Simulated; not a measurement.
# The series with 12 electrons, Yb⁵⁸⁺ to Mt⁹⁷⁺

What does a rising nuclear charge do to the levels of a fixed set of electrons? The series is run ion by ion, each ion in its NIST ground configuration.

Program: a radial shooting solver on a logarithmic mesh, Libxc functionals. Level of theory: scalar-relativistic Kohn-Sham, PBE, spin-polarised, spherical densities, point nucleus. These are calculated values, not measurements, unless marked.

### Step 1. The atom as given

```
electrons     : 12
ions          : Yb⁵⁸⁺, Ta⁶¹⁺, Os⁶⁴⁺, Au⁶⁷⁺, Pb⁷⁰⁺, At⁷³⁺, Ra⁷⁶⁺, Pa⁷⁹⁺, Pu⁸²⁺, Bk⁸⁵⁺, Fm⁸⁸⁺, Lr⁹¹⁺, Sg⁹⁴⁺, Mt⁹⁷⁺
configuration : NIST ground configuration of each
```

### Step 2. Yb⁵⁸⁺, [Ne] 3s2

The run's settings:

```text
Z 70
configuration [Ne] 3s2 3p0 4s0 3d0
relativity scalar-relativistic
functional pbe,pbe
spin polarised
nucleus point
c 137.035999084
```

### Step 3. Ta⁶¹⁺, [Ne] 3s2

Changes since step 2:

```diff
@@ -1,2 +1,2 @@
-Z 70
+Z 73
 configuration [Ne] 3s2 3p0 4s0 3d0
```

### Step 4. Os⁶⁴⁺, [Ne] 3s2

Changes since step 3:

```diff
@@ -1,2 +1,2 @@
-Z 73
+Z 76
 configuration [Ne] 3s2 3p0 4s0 3d0
```

### Step 5. Au⁶⁷⁺, [Ne] 3s2

Changes since step 4:

```diff
@@ -1,2 +1,2 @@
-Z 76
+Z 79
 configuration [Ne] 3s2 3p0 4s0 3d0
```

### Step 6. Pb⁷⁰⁺, [Ne] 3s2

Changes since step 5:

```diff
@@ -1,2 +1,2 @@
-Z 79
+Z 82
 configuration [Ne] 3s2 3p0 4s0 3d0
```

### Step 7. At⁷³⁺, [Ne] 3s2

Changes since step 6:

```diff
@@ -1,2 +1,2 @@
-Z 82
+Z 85
 configuration [Ne] 3s2 3p0 4s0 3d0
```

### Step 8. Ra⁷⁶⁺, [Ne] 3s2

Changes since step 7:

```diff
@@ -1,2 +1,2 @@
-Z 85
+Z 88
 configuration [Ne] 3s2 3p0 4s0 3d0
```

### Step 9. Pa⁷⁹⁺, [Ne] 3s2

Changes since step 8:

```diff
@@ -1,2 +1,2 @@
-Z 88
+Z 91
 configuration [Ne] 3s2 3p0 4s0 3d0
```

### Step 10. Pu⁸²⁺, [Ne] 3s2

Changes since step 9:

```diff
@@ -1,2 +1,2 @@
-Z 91
+Z 94
 configuration [Ne] 3s2 3p0 4s0 3d0
```

### Step 11. Bk⁸⁵⁺, [Ne] 3s2

Changes since step 10:

```diff
@@ -1,2 +1,2 @@
-Z 94
+Z 97
 configuration [Ne] 3s2 3p0 4s0 3d0
```

### Step 12. Fm⁸⁸⁺, [Ne] 3s2

Changes since step 11:

```diff
@@ -1,2 +1,2 @@
-Z 97
+Z 100
 configuration [Ne] 3s2 3p0 4s0 3d0
```

### Step 13. Lr⁹¹⁺, [Ne] 3s2

Changes since step 12:

```diff
@@ -1,2 +1,2 @@
-Z 100
+Z 103
 configuration [Ne] 3s2 3p0 4s0 3d0
```

### Step 14. Sg⁹⁴⁺, [Ne] 3s2

Changes since step 13:

```diff
@@ -1,2 +1,2 @@
-Z 103
+Z 106
 configuration [Ne] 3s2 3p0 4s0 3d0
```

### Step 15. Mt⁹⁷⁺, [Ne] 3s2

Changes since step 14:

```diff
@@ -1,2 +1,2 @@
-Z 106
+Z 109
 configuration [Ne] 3s2 3p0 4s0 3d0
```

What does the calculation give? Wanted: for each run, ion; E; ε(2p); ε(3s); ε(3p, empty); ε(3d, empty); ε(4s, empty); <r>(3s).

The runs gave:

```csv
ion,E (hartree),ε(2p) (eV),ε(3s) (eV),"ε(3p, empty) (eV)","ε(3d, empty) (eV)","ε(4s, empty) (eV)",<r>(3s) (bohr)
Yb⁵⁸⁺,-10237.6549,-13651.1,-6081.1,-5727.0,-5414.4,-3275.0,0.1968
Ta⁶¹⁺,-11234.8533,-15043.5,-6738.6,-6327.5,-5979.3,-3629.0,0.1866
Os⁶⁴⁺,-12289.4233,-16510.1,-7438.0,-6960.7,-6572.8,-4004.6,0.1773
Au⁶⁷⁺,-13403.8273,-18052.2,-8181.2,-7627.2,-7195.3,-4402.6,0.1686
Pb⁷⁰⁺,-14580.8403,-19671.0,-8970.4,-8327.6,-7846.9,-4823.9,0.1605
At⁷³⁺,-15823.6052,-21368,-9808.3,-9062.4,-8527.7,-5269.8,0.1530
Ra⁷⁶⁺,-17135.7034,-23145,-10697.6,-9832.4,-9237.9,-5741.2,0.1459
Pa⁷⁹⁺,-18521.2450,-25003,-11641.9,-10638.2,-9977.7,-6239.7,0.1393
Pu⁸²⁺,-19984.9848,-26944,-12644.9,-11480.6,-10747.3,-6766.8,0.1330
Bk⁸⁵⁺,-21532.4762,-28969,-13711.3,-12360.3,-11547.0,-7324.3,0.1271
Fm⁸⁸⁺,-23170.2756,-31081,-14846.5,-13278.2,-12376.8,-7914.5,0.1214
Lr⁹¹⁺,-24906.2247,-33280,-16056.8,-14235.1,-13237.0,-8539.9,0.1160
Sg⁹⁴⁺,-26749.8446,-35570,-17350.2,-15231.9,-14127.8,-9203.5,0.1108
Mt⁹⁷⁺,-28712.9059,-37952,-18736.5,-16269.6,-15049.5,-9909.3,0.1058
```

**Reading.** Between Yb⁵⁸⁺ and Mt⁹⁷⁺, 3s binds 3.08 times more strongly and its mean radius falls by a factor 1.86. The order of these tabulated levels, which need not hold every outer shell, does not change along the series.

Run times: 14 timed runs behind this took 0.13 to 0.14 s of wall time each (median 0.13 s), on one thread (processor not recorded).
